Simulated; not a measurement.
# Cs2Be: from a guess to a relaxed structure

Where does this trial cell of Cs2Be go when cell and atoms are let free?

Program: an electronic-structure code. Level of theory: DFT PBE, scalar-relativistic, plane waves, PAW. These are calculated values, not measurements.

## 1. The structure to begin with

The structure is tetragonal, space group I4_1/amd (No. 141). Conventional cell: a = 6.791 Å, b = 6.791 Å, c = 9.584 Å, α = 90.00°, β = 90.00°, γ = 90.00°. Around Cs (site symmetry 2/m) lie 6 Cs at 3.39 to 3.40 Å and 6 Be at 3.97 to 3.98 Å. Around Be (site symmetry -4m2) lie 12 Cs at 3.97 to 3.98 Å and 4 Be at 4.16 Å.

Coordinates:

```cif
data_structure
_symmetry_space_group_name_H-M 'P 1'
_symmetry_Int_Tables_number 1
_cell_length_a 6.7837
_cell_length_b 6.7837
_cell_length_c 6.7837
_cell_angle_alpha 119.930
_cell_angle_beta 119.930
_cell_angle_gamma 90.120
_cell_volume 220.97
loop_
_atom_site_label
_atom_site_type_symbol
_atom_site_fract_x
_atom_site_fract_y
_atom_site_fract_z
_atom_site_occupancy
Cs1 Cs 0.37500 0.62500 0.75000 1
Cs2 Cs 0.37500 0.12500 0.75000 1
Cs3 Cs 0.87500 0.62500 0.25000 1
Cs4 Cs 0.37500 0.62500 0.25000 1
Be1 Be 0.75000 0.25000 0.50000 1
Be2 Be 0.00000 0.00000 0.00000 1
```

Recipe of the guess: species swapped into a database cell of NdCo2 (I4_1/amd, No. 141), with Be on the Nd sites and Cs on the Co sites. Lengths come from tabulated atomic sizes and are only a guess.

## 2. Probe: one point on a coarse mesh

The input, input.yaml:

```yaml
crystal:
  lattice:
    - [-3.39541193, 3.39541193, 4.79175231]
    - [3.39541193, -3.39541193, 4.79175231]
    - [3.39541193, 3.39541193, -4.79175231]
  atoms:
    - { symbol: Cs, position: [0.375, 0.625, 0.75] }
    - { symbol: Cs, position: [0.375, 0.125, 0.75] }
    - { symbol: Cs, position: [0.875, 0.625, 0.25] }
    - { symbol: Cs, position: [0.375, 0.625, 0.25] }
    - { symbol: Be, position: [0.75, 0.25, 0.5] }
    - { symbol: Be, position: [0.0, 0.0, 0.0] }
basis:
  ecutwfc: 420
kpoints:
  mp_grid: { grid: [4, 4, 4] }
hamiltonian:
  xc: pbe
scf:
  occupations: { method: gaussian, width: 0.1 }
  lower_state_search: "off"
output:
  forces: true
  stress: true
  eigenvalues: true
```

The run is started by

```sh
dft run input.yaml --threads 1 --pin off --max-ram 2560MiB --backend cpu --events-out ev --progress --plain --runs-dir out
```

The program printed, cut to the lines that bear on the results:

```text
Warning: RAYON_NUM_THREADS=1 ignored (pool sized by the plan → 1); use --threads N
[...]
Pseudopotentials: kind: paw
Pseudopotential: Cs, paw, valence charge 9, recommended cutoff 420 eV (normal), Cs.paw
Pseudopotential: Be, paw, valence charge 2, recommended cutoff 420 eV (normal), Be.paw
Functional definition: PBE
[...]
Crystal: 6 atoms, lattice volume = 220.973 Å³
Basis set: ecut = 420 eV, 4285 PW (Γ), exchange–correlation on 96×96×96 points (8 copies of the dense FFT grid, shifted against one another)
Bands: 26, of which v1, the nominal top of the filled ones, is band 20 counted from 1 (19 counted from 0)
Symmetry: 16 space group operations
Space group: I41/amd (ITA 141), of the structure as read, at distance tolerance 6.0e-5 Å
[...]
SCF converged after 9 iterations
Free energy (F): -22860.303611 eV
[...]
E sigma→0 (E₀):  -22860.282933 eV
Entropy (-TS):   -0.041356 eV (-6.893 meV/atom)
Fermi energy:    7.017464 eV
[...]
--- Forces (eV/Å), atoms counted from 1 ---
  atom   1  Cs     0.00000000     0.00000000     0.00000000
  atom   2  Cs     0.00000000     0.00000000     0.00000000
  atom   3  Cs     0.00000000     0.00000000     0.00000000
  atom   4  Cs     0.00000000     0.00000000     0.00000000
  atom   5  Be     0.00000000     0.00000000     0.00000000
  atom   6  Be     0.00000000     0.00000000     0.00000000
[...]
--- Stress (GPa, compression-positive) ---
        3.720005       0.000000       0.000000
        0.000000       3.720005      -0.000000
        0.000000      -0.000000       3.745356
  P = ⅓ Tr σ = 3.7285 GPa (37.285 kbar)
--- Band table (eV; the first three rows and the last of 13) ---
[... band rows left out ...]
[...]
```

It took 3 s on 1 thread of AMD EPYC 9R14 (Zen 4), shared host; peak memory 0.48 GiB.

The probe gives pressure 3.7 GPa, largest force 0.00 eV/Å, gap on this mesh none (metal). The relaxation goes to the converged mesh at once.

(Continued in part 2 of 3.)
